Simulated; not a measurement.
**PbS: a two-dimensional strain map**

The task, for PbS: strain the cell in the xy plane and along z independently.

Method: DFT PBE+D3(BJ), scalar-relativistic, plane waves, PAW.

## (1) The system as given

The structure is cubic, space group Pm-3m (No. 221). The conventional cell has a = 3.654 Å, b = 3.654 Å, c = 3.654 Å, α = 90.00°, β = 90.00°, γ = 90.00°. Pb (site symmetry m-3m) is surrounded by 8 S at 3.16 Å. S (site symmetry m-3m) has 8 Pb at 3.16 Å as nearest neighbours.

Coordinates:

```xyz
2
Lattice="3.6537 0.0000 0.0000 0.0000 3.6537 0.0000 0.0000 0.0000 3.6537" Properties=species:S:1:pos:R:3 pbc="T T T"
Pb    0.0000    0.0000    0.0000
S     1.8268    1.8268    1.8268
```

Source of the structure: the Materials Project (structure only).

## (2) Probe: one point at the start

input.yaml

```yaml
crystal:
  lattice:
    - [3.653659, 0.0, 0.0]
    - [0.0, 3.653659, 0.0]
    - [0.0, 0.0, 3.653659]
  atoms:
    - { symbol: Pb, position: [0.0, 0.0, 0.0] }
    - { symbol: S, position: [0.5, 0.5, 0.5] }
basis:
  ecutwfc: 420
kpoints:
  mp_grid: { grid: [6, 6, 6] }
hamiltonian:
  xc: pbe
  dispersion: d3bj
scf:
  occupations: { method: gaussian, width: 0.1 }
output:
  forces: true
  stress: true
  eigenvalues: true
```

On the command line:

```bash
> dft run input.yaml --threads 1 --pin off --max-ram 1228MiB --backend cpu --events-out ev --progress --plain --runs-dir out
```

The log of the run, shortened:

```text
Warning: RAYON_NUM_THREADS=1 ignored (pool sized by the plan → 1); use --threads N
[...]
Pseudopotentials: kind: paw
Pseudopotential: Pb, paw, valence charge 14, recommended cutoff 420 eV (normal), Pb.paw
Pseudopotential: S, paw, valence charge 6, recommended cutoff 420 eV (normal), S.paw
Functional definition: PBE
[...]
Crystal: 2 atoms, lattice volume = 48.774 Å³
Basis set: ecut = 420 eV, 949 PW (Γ), exchange–correlation on 50×50×50 points (8 copies of the dense FFT grid, shifted against one another)
Bands: 14, of which v1, the nominal top of the filled ones, is band 10 counted from 1 (9 counted from 0)
Symmetry: 48 space group operations
Space group: Pm-3m (ITA 221), of the structure as read, at distance tolerance 3.7e-5 Å
k-points: 20 of 216
[...]
SCF iter   1: F=—  HF=-12809.808188 eV  |F-HF|=—  |Δ(HF+E_count)|=         —  Δρ=1.94e-3  dr2=3.54e-3  ethr=1.77e-3  ⟨swp⟩=6.5  Hψ=1670  notcnv=0
[...]
SCF iter   6: F=-12809.806266 eV  HF=-12809.806266 eV  |F-HF|=8.28e-10  |Δ(HF+E_count)|=   1.16e-8  Δρ=1.54e-6  dr2=1.58e-9  ethr=3.53e-10  ⟨swp⟩=2.8  Hψ=1279  notcnv=0
[...]
SCF converged after 6 iterations
Free energy (F): -12809.806266 eV
[...]
E sigma→0 (E₀):  -12809.805236 eV
Entropy (-TS):   -0.002061 eV (-1.031 meV/atom)
Fermi energy:    8.971719 eV
[...]
--- Forces (eV/Å), atoms counted from 1 ---
  atom   1  Pb    -0.00000000     0.00000000    -0.00000000
  atom   2  S      0.00000000     0.00000000     0.00000000
[...]
--- Stress (GPa, compression-positive) ---
       -2.342183      -0.000000       0.000000
        0.000000      -2.342183       0.000000
        0.000000      -0.000000      -2.342183
  P = ⅓ Tr σ = -2.3422 GPa (-23.422 kbar)
--- Band table (eV; the first three rows and the last of 20) ---
  k-point 0: bands = ["-8.0016", "-8.0016", "-7.7911", "-7.7911", "-7.7911", "-4.1978", "2.2020", "7.3434", "7.3434", "7.3434", "14.3993", "14.3993", "15.4454", "15.4454"]
[...]
```

It took 2.2 s on 1 thread of an x86-64 CPU, shared host; peak memory 0.35 GiB.

No relaxation comes first: the listed cell is the starting point.

## (3) Zero of the scan

input.yaml, as its differences from that of step 2:

```diff
@@ -11,3 +11,3 @@
 kpoints:
-  mp_grid: { grid: [6, 6, 6] }
+  mp_grid: { grid: [14, 14, 14] }
 hamiltonian:
@@ -16,3 +16,3 @@
 scf:
-  occupations: { method: gaussian, width: 0.1 }
+  occupations: { method: gaussian, width: 0.15 }
 output:
```

On the command line:

```bash
> dft run input.yaml --threads 1 --pin off --max-ram 1228MiB --backend cpu --events-out ev --progress --plain --runs-dir out
```

The log of the run, shortened:

```text
Warning: RAYON_NUM_THREADS=1 ignored (pool sized by the plan → 1); use --threads N
[...]
Pseudopotentials: kind: paw
Pseudopotential: Pb, paw, valence charge 14, recommended cutoff 420 eV (normal), Pb.paw
Pseudopotential: S, paw, valence charge 6, recommended cutoff 420 eV (normal), S.paw
Functional definition: PBE
[...]
Crystal: 2 atoms, lattice volume = 48.774 Å³
Basis set: ecut = 420 eV, 949 PW (Γ), exchange–correlation on 50×50×50 points (8 copies of the dense FFT grid, shifted against one another)
Bands: 14, of which v1, the nominal top of the filled ones, is band 10 counted from 1 (9 counted from 0)
Symmetry: 48 space group operations
Space group: Pm-3m (ITA 221), of the structure as read, at distance tolerance 3.7e-5 Å
k-points: 120 of 2744
[...]
SCF iter   1: F=—  HF=-12809.813460 eV  |F-HF|=—  |Δ(HF+E_count)|=         —  Δρ=1.45e-3  dr2=1.71e-3  ethr=1.77e-3  ⟨swp⟩=5.9  Hψ=9680  notcnv=0
[...]
SCF iter   6: F=-12809.812094 eV  HF=-12809.812094 eV  |F-HF|=5.09e-11  |Δ(HF+E_count)|=   1.37e-7  Δρ=1.47e-6  dr2=1.02e-9  ethr=5.00e-10  ⟨swp⟩=5.5  Hψ=7567  notcnv=0
[...]
SCF converged after 6 iterations
Free energy (F): -12809.812094 eV
[...]
E sigma→0 (E₀):  -12809.809165 eV
Entropy (-TS):   -0.005857 eV (-2.928 meV/atom)
Fermi energy:    8.888315 eV
[...]
--- Forces (eV/Å), atoms counted from 1 ---
  atom   1  Pb    -0.00000000     0.00000000     0.00000000
  atom   2  S      0.00000000    -0.00000000     0.00000000
[...]
--- Stress (GPa, compression-positive) ---
       -2.416809      -0.000000      -0.000000
       -0.000000      -2.416809       0.000000
       -0.000000       0.000000      -2.416809
  P = ⅓ Tr σ = -2.4168 GPa (-24.168 kbar)
--- Band table (eV; the first three rows and the last of 120) ---
  k-point 0: bands = ["-7.9916", "-7.9916", "-7.7814", "-7.7814", "-7.7814", "-4.2086", "2.1998", "7.3315", "7.3315", "7.3315", "14.3950", "14.3950", "15.4444", "15.4444"]
[...]
```

It took 8.8 s on 1 thread of an x86-64 CPU, shared host; peak memory 0.41 GiB.

Reference values: F = -12809.8121 eV; pressure -2.42 GPa; largest force 0.000 eV/Å; gap on the mesh none (metal).

## (4) Next: a two-dimensional strain map

The cell is strained by p along both x and y and by q along z, with fractional coordinates fixed.

## (5) At p = -0.080, q = -0.080

input.yaml, as its differences from that of step 3:

```diff
@@ -2,5 +2,5 @@
   lattice:
-    - [3.653659, 0.0, 0.0]
-    - [0.0, 3.653659, 0.0]
-    - [0.0, 0.0, 3.653659]
+    - [3.36136628, 0.0, 0.0]
+    - [0.0, 3.36136628, 0.0]
+    - [0.0, 0.0, 3.36136628]
   atoms:
```

On the command line:

```bash
> dft run input.yaml --threads 1 --pin off --max-ram 1228MiB --backend cpu --events-out ev --progress --plain --runs-dir out
```

The log of the run, shortened:

```text
Warning: RAYON_NUM_THREADS=1 ignored (pool sized by the plan → 1); use --threads N
[...]
Pseudopotentials: kind: paw
Pseudopotential: Pb, paw, valence charge 14, recommended cutoff 420 eV (normal), Pb.paw
Pseudopotential: S, paw, valence charge 6, recommended cutoff 420 eV (normal), S.paw
Functional definition: PBE
[...]
Crystal: 2 atoms, lattice volume = 37.979 Å³
Basis set: ecut = 420 eV, 739 PW (Γ), exchange–correlation on 48×48×48 points (8 copies of the dense FFT grid, shifted against one another)
Bands: 14, of which v1, the nominal top of the filled ones, is band 10 counted from 1 (9 counted from 0)
Symmetry: 48 space group operations
Space group: Pm-3m (ITA 221), of the structure as read, at distance tolerance 3.4e-5 Å
k-points: 120 of 2744
[...]
SCF iter   1: F=—  HF=-12809.394250 eV  |F-HF|=—  |Δ(HF+E_count)|=         —  Δρ=1.33e-3  dr2=3.60e-4  ethr=1.77e-3  ⟨swp⟩=6.1  Hψ=10193  notcnv=0
[...]
SCF iter   6: F=-12809.393464 eV  HF=-12809.393464 eV  |F-HF|=1.72e-8  |Δ(HF+E_count)|=   5.36e-8  Δρ=8.63e-6  dr2=2.28e-8  ethr=5.00e-10  ⟨swp⟩=6.0  Hψ=8001  notcnv=0
[...]
SCF converged after 6 iterations
Free energy (F): -12809.393464 eV
[...]
E sigma→0 (E₀):  -12809.388619 eV
Entropy (-TS):   -0.009690 eV (-4.845 meV/atom)
Fermi energy:    13.095272 eV
[...]
--- Forces (eV/Å), atoms counted from 1 ---
  atom   1  Pb    -0.00000000     0.00000000     0.00000000
  atom   2  S      0.00000000     0.00000000    -0.00000000
[...]
--- Stress (GPa, compression-positive) ---
       19.324339      -0.000000       0.000000
       -0.000000      19.324339       0.000000
        0.000000       0.000000      19.324339
  P = ⅓ Tr σ = 19.3243 GPa (193.243 kbar)
--- Band table (eV; the first three rows and the last of 120) ---
  k-point 0: bands = ["-4.1109", "-4.1109", "-3.6709", "-3.6709", "-3.6709", "-2.2613", "7.0864", "10.5826", "10.5826", "10.5826", "18.0283", "18.0283", "21.5704", "21.5704"]
[...]
```

It took 5.1 s on 1 thread of an x86-64 CPU, shared host; peak memory 0.4 GiB.

## (6) At p = -0.080, q = 0.000

input.yaml, as its differences from that of step 5:

```diff
@@ -4,3 +4,3 @@
     - [0.0, 3.36136628, 0.0]
-    - [0.0, 0.0, 3.36136628]
+    - [0.0, 0.0, 3.653659]
   atoms:
```

On the command line:

```bash
> dft run input.yaml --threads 1 --pin off --max-ram 1228MiB --backend cpu --events-out ev --progress --plain --runs-dir out
```

The log of the run, shortened:

```text
Warning: RAYON_NUM_THREADS=1 ignored (pool sized by the plan → 1); use --threads N
[...]
Pseudopotentials: kind: paw
Pseudopotential: Pb, paw, valence charge 14, recommended cutoff 420 eV (normal), Pb.paw
Pseudopotential: S, paw, valence charge 6, recommended cutoff 420 eV (normal), S.paw
Functional definition: PBE
[...]
Crystal: 2 atoms, lattice volume = 41.282 Å³
Basis set: ecut = 420 eV, 813 PW (Γ), exchange–correlation on 48×48×50 points (8 copies of the dense FFT grid, shifted against one another)
Bands: 14, of which v1, the nominal top of the filled ones, is band 10 counted from 1 (9 counted from 0)
Symmetry: 16 space group operations
Space group: P4/mmm (ITA 123), of the structure as read, at distance tolerance 3.5e-5 Å
k-points: 288 of 2744
[...]
SCF iter   1: F=—  HF=-12809.621534 eV  |F-HF|=—  |Δ(HF+E_count)|=         —  Δρ=1.57e-3  dr2=7.31e-4  ethr=1.77e-3  ⟨swp⟩=6.1  Hψ=23867  notcnv=0
[...]
SCF iter   6: F=-12809.620820 eV  HF=-12809.620820 eV  |F-HF|=2.99e-9  |Δ(HF+E_count)|=   4.03e-8  Δρ=3.40e-6  dr2=4.53e-9  ethr=5.00e-10  ⟨swp⟩=6.2  Hψ=18487  notcnv=0
[...]
SCF converged after 6 iterations
Free energy (F): -12809.620820 eV
[...]
E sigma→0 (E₀):  -12809.616943 eV
Entropy (-TS):   -0.007754 eV (-3.877 meV/atom)
Fermi energy:    11.523001 eV
[...]
--- Forces (eV/Å), atoms counted from 1 ---
  atom   1  Pb    -0.00000000     0.00000000     0.00000000
  atom   2  S      0.00000000    -0.00000000    -0.00000000
[...]
--- Stress (GPa, compression-positive) ---
       12.534151       0.000000       0.000000
        0.000000      12.534151      -0.000000
        0.000000      -0.000000       3.733602
  P = ⅓ Tr σ = 9.6006 GPa (96.006 kbar)
--- Band table (eV; the first three rows and the last of 288) ---
  k-point 0: bands = ["-5.5699", "-5.4418", "-5.1448", "-5.1448", "-5.1357", "-2.9435", "5.1785", "8.5883", "9.8719", "9.8719", "16.4740", "17.1620", "18.8977", "19.5509"]
[...]
```

Run time: 12 s. Hardware: 1 thread of an x86-64 CPU, shared host; peak memory 0.49 GiB.

## (7) At p = -0.080, q = 0.080

input.yaml, as its differences from that of step 6:

```diff
@@ -4,3 +4,3 @@
     - [0.0, 3.36136628, 0.0]
-    - [0.0, 0.0, 3.653659]
+    - [0.0, 0.0, 3.94595172]
   atoms:
```

On the command line:

```bash
> dft run input.yaml --threads 1 --pin off --max-ram 1228MiB --backend cpu --events-out ev --progress --plain --runs-dir out
```

The log of the run, shortened:

```text
[...]
SCF converged after 6 iterations
Free energy (F): -12809.588470 eV
[...]
E sigma→0 (E₀):  -12809.583925 eV
Entropy (-TS):   -0.009089 eV (-4.544 meV/atom)
Fermi energy:    10.343167 eV
[...]
--- Forces (eV/Å), atoms counted from 1 ---
  atom   1  Pb    -0.00000000     0.00000000     0.00000000
  atom   2  S      0.00000000    -0.00000000     0.00000000
[...]
--- Stress (GPa, compression-positive) ---
        7.948808       0.000000       0.000000
        0.000000       7.948808       0.000000
        0.000000       0.000000      -6.135972
  P = ⅓ Tr σ = 3.2539 GPa (32.539 kbar)
--- Band table (eV; the first three rows and the last of 288) ---
  k-point 0: bands = ["-6.8590", "-6.6653", "-6.4335", "-6.4335", "-6.4303", "-3.5447", "3.3847", "7.0442", "9.2401", "9.2401", "15.3961", "16.4359", "16.7951", "17.7263"]
[...]
```

It took 12 s on 1 thread of an x86-64 CPU, shared host; peak memory 0.5 GiB.

## (8) At p = 0.000, q = -0.080

input.yaml, as its differences from that of step 7:

```diff
@@ -2,5 +2,5 @@
   lattice:
-    - [3.36136628, 0.0, 0.0]
-    - [0.0, 3.36136628, 0.0]
-    - [0.0, 0.0, 3.94595172]
+    - [3.653659, 0.0, 0.0]
+    - [0.0, 3.653659, 0.0]
+    - [0.0, 0.0, 3.36136628]
   atoms:
```

On the command line:

```bash
> dft run input.yaml --threads 1 --pin off --max-ram 1228MiB --backend cpu --events-out ev --progress --plain --runs-dir out
```

The log of the run, shortened:

```text
[...]
SCF converged after 6 iterations
Free energy (F): -12809.750966 eV
[...]
E sigma→0 (E₀):  -12809.746036 eV
Entropy (-TS):   -0.009860 eV (-4.930 meV/atom)
Fermi energy:    10.178333 eV
[...]
--- Forces (eV/Å), atoms counted from 1 ---
  atom   1  Pb     0.00000000    -0.00000000     0.00000000
  atom   2  S      0.00000000     0.00000000     0.00000000
[...]
--- Stress (GPa, compression-positive) ---
        0.303561       0.000000       0.000000
        0.000000       0.303561       0.000000
        0.000000       0.000000       7.875699
  P = ⅓ Tr σ = 2.8276 GPa (28.276 kbar)
--- Band table (eV; the first three rows and the last of 288) ---
  k-point 0: bands = ["-6.8452", "-6.7141", "-6.5020", "-6.4874", "-6.4874", "-3.5994", "3.5752", "7.9478", "7.9478", "9.1558", "15.1317", "16.0617", "16.9816", "16.9816"]
[...]
```

Wall time 13 s (1 thread of an x86-64 CPU, shared host); peak memory 0.49 GiB.

## (9) At p = 0.000, q = 0.080

input.yaml, as its differences from that of step 8:

```diff
@@ -4,3 +4,3 @@
     - [0.0, 3.653659, 0.0]
-    - [0.0, 0.0, 3.36136628]
+    - [0.0, 0.0, 3.94595172]
   atoms:
```

On the command line:

```bash
> dft run input.yaml --threads 1 --pin off --max-ram 1228MiB --backend cpu --events-out ev --progress --plain --runs-dir out
```

The log of the run, shortened:

```text
[...]
SCF converged after 8 iterations
Free energy (F): -12809.659462 eV
[...]
E sigma→0 (E₀):  -12809.656588 eV
Entropy (-TS):   -0.005748 eV (-2.874 meV/atom)
Fermi energy:    7.866458 eV
[...]
--- Forces (eV/Å), atoms counted from 1 ---
  atom   1  Pb    -0.00000000     0.00000000     0.00000000
  atom   2  S      0.00000000     0.00000000     0.00000000
[...]
--- Stress (GPa, compression-positive) ---
       -3.561801       0.000000       0.000000
        0.000000      -3.561801       0.000000
        0.000000       0.000000      -9.558037
  P = ⅓ Tr σ = -5.5605 GPa (-55.605 kbar)
--- Band table (eV; the first three rows and the last of 288) ---
  k-point 0: bands = ["-9.1206", "-9.0476", "-8.9134", "-8.9071", "-8.9071", "-4.7590", "0.8610", "5.8906", "6.7887", "6.7887", "13.2016", "13.5166", "13.7819", "13.9863"]
[...]
```

It took 15 s on 1 thread of an x86-64 CPU, shared host; peak memory 0.51 GiB.

## (10) Point p = 0.080, q = -0.080

input.yaml, as its differences from that of step 9:

```diff
@@ -2,5 +2,5 @@
   lattice:
-    - [3.653659, 0.0, 0.0]
-    - [0.0, 3.653659, 0.0]
-    - [0.0, 0.0, 3.94595172]
+    - [3.94595172, 0.0, 0.0]
+    - [0.0, 3.94595172, 0.0]
+    - [0.0, 0.0, 3.36136628]
   atoms:
```

On the command line:

```bash
> dft run input.yaml --threads 1 --pin off --max-ram 1228MiB --backend cpu --events-out ev --progress --plain --runs-dir out
```

The log of the run, shortened:

```text
[...]
SCF converged after 8 iterations
Free energy (F): -12809.531533 eV
[...]
E sigma→0 (E₀):  -12809.527843 eV
Entropy (-TS):   -0.007379 eV (-3.690 meV/atom)
Fermi energy:    8.298474 eV
[...]
--- Forces (eV/Å), atoms counted from 1 ---
  atom   1  Pb    -0.00000000     0.00000000     0.00000000
  atom   2  S      0.00000000    -0.00000000     0.00000000
[...]
--- Stress (GPa, compression-positive) ---
       -8.515840       0.000000       0.000000
        0.000000      -8.515840       0.000000
        0.000000       0.000000       1.447629
  P = ⅓ Tr σ = -5.1947 GPa (-51.947 kbar)
--- Band table (eV; the first three rows and the last of 288) ---
  k-point 0: bands = ["-9.1039", "-8.9216", "-8.8153", "-8.7870", "-8.7870", "-4.7626", "0.7247", "5.9248", "5.9248", "7.8742", "12.8602", "13.3109", "13.3109", "14.6415"]
[...]
```

It took 17 s on 1 thread of an x86-64 CPU, shared host; peak memory 0.5 GiB.

## (11) Point p = 0.080, q = 0.000

input.yaml, as its differences from that of step 10:

```diff
@@ -4,3 +4,3 @@
     - [0.0, 3.94595172, 0.0]
-    - [0.0, 0.0, 3.36136628]
+    - [0.0, 0.0, 3.653659]
   atoms:
```

On the command line:

```bash
> dft run input.yaml --threads 1 --pin off --max-ram 1228MiB --backend cpu --events-out ev --progress --plain --runs-dir out
```

The log of the run, shortened:

```text
Warning: RAYON_NUM_THREADS=1 ignored (pool sized by the plan → 1); use --threads N
[...]
Pseudopotentials: kind: paw
Pseudopotential: Pb, paw, valence charge 14, recommended cutoff 420 eV (normal), Pb.paw
Pseudopotential: S, paw, valence charge 6, recommended cutoff 420 eV (normal), S.paw
Functional definition: PBE
[...]
Crystal: 2 atoms, lattice volume = 56.889 Å³
Basis set: ecut = 420 eV, 1093 PW (Γ), exchange–correlation on 54×54×50 points (8 copies of the dense FFT grid, shifted against one another)
Bands: 14, of which v1, the nominal top of the filled ones, is band 10 counted from 1 (9 counted from 0)
Symmetry: 16 space group operations
Space group: P4/mmm (ITA 123), of the structure as read, at distance tolerance 3.8e-5 Å
k-points: 288 of 2744
[...]
SCF iter   1: F=—  HF=-12809.535862 eV  |F-HF|=—  |Δ(HF+E_count)|=         —  Δρ=2.03e-3  dr2=5.92e-3  ethr=1.77e-3  ⟨swp⟩=5.7  Hψ=22107  notcnv=0
[...]
SCF iter   6: F=-12809.534442 eV  HF=-12809.534442 eV  |F-HF|=1.42e-8  |Δ(HF+E_count)|=   1.24e-7  Δρ=6.71e-6  dr2=4.02e-8  ethr=5.00e-10  ⟨swp⟩=6.5  Hψ=20691  notcnv=0
WARN: dispersion: an atom stands within reach of a switch of its C6 between two reference coordination numbers of its element: through that C6 alone, e_disp changes by 0.025 eV or more while the distances to its neighbours run over a stretch of 0.05 Å that contains this geometry (sites [...]
SCF converged after 6 iterations
Free energy (F): -12809.534442 eV
[...]
E sigma→0 (E₀):  -12809.532210 eV
Entropy (-TS):   -0.004464 eV (-2.232 meV/atom)
Fermi energy:    7.021606 eV
[...]
--- Forces (eV/Å), atoms counted from 1 ---
  atom   1  Pb     0.00000000    -0.00000000     0.00000000
  atom   2  S     -0.00000000    -0.00000000    -0.00000000
[...]
--- Stress (GPa, compression-positive) ---
       -8.781358       0.000000       0.000000
        0.000000      -8.781358       0.000000
        0.000000       0.000000      -3.598449
  P = ⅓ Tr σ = -7.0537 GPa (-70.537 kbar)
--- Band table (eV; the first three rows and the last of 288) ---
  k-point 0: bands = ["-10.1336", "-10.0653", "-9.9601", "-9.9601", "-9.9595", "-5.2920", "-0.2920", "5.4024", "5.4024", "6.2483", "12.1247", "12.1247", "12.2226", "12.7803"]
[...]
```

Wall time 16 s (1 thread of an x86-64 CPU, shared host); peak memory 0.53 GiB.

## (12) The scan collected

Energy above the undisturbed cell in meV/atom; points alike by symmetry are filled in, and a dash was not computed:

| p \ q | -0.080 | -0.040 | 0.000 | 0.040 | 0.080 |
| --- | --- | --- | --- | --- | --- |
| -0.080 | 209.3 | – | 95.6 | – | 111.8 |
| -0.040 | – | – | – | – | – |
| 0.000 | 30.6 | – | 0.0 | – | 76.3 |
| 0.040 | – | – | – | – | – |
| 0.080 | 140.3 | – | 138.8 | – | – |

Pressure in GPa:

```csv
p \ q,-0.080,-0.040,0.000,0.040,0.080
-0.080,19.3,–,9.6,–,3.3
-0.040,–,–,–,–,–
0.000,2.8,–,-2.4,–,-5.6
0.040,–,–,–,–,–
0.080,-5.2,–,-7.1,–,–
```

## (13) Outcome

```
                         quantity                                        value
                    highest point  209.3 meV/atom at (p, q) = (-0.080, -0.080)
lowest point away from the origin             30.6 meV/atom at (0.000, -0.080)
```

In words: No computed point lies below the origin. The runs treat Pb without spin-orbit coupling. Near these geometries the D3 coefficients change with coordination, as the log warns; steps in energy, slope or pressure can stem from that.
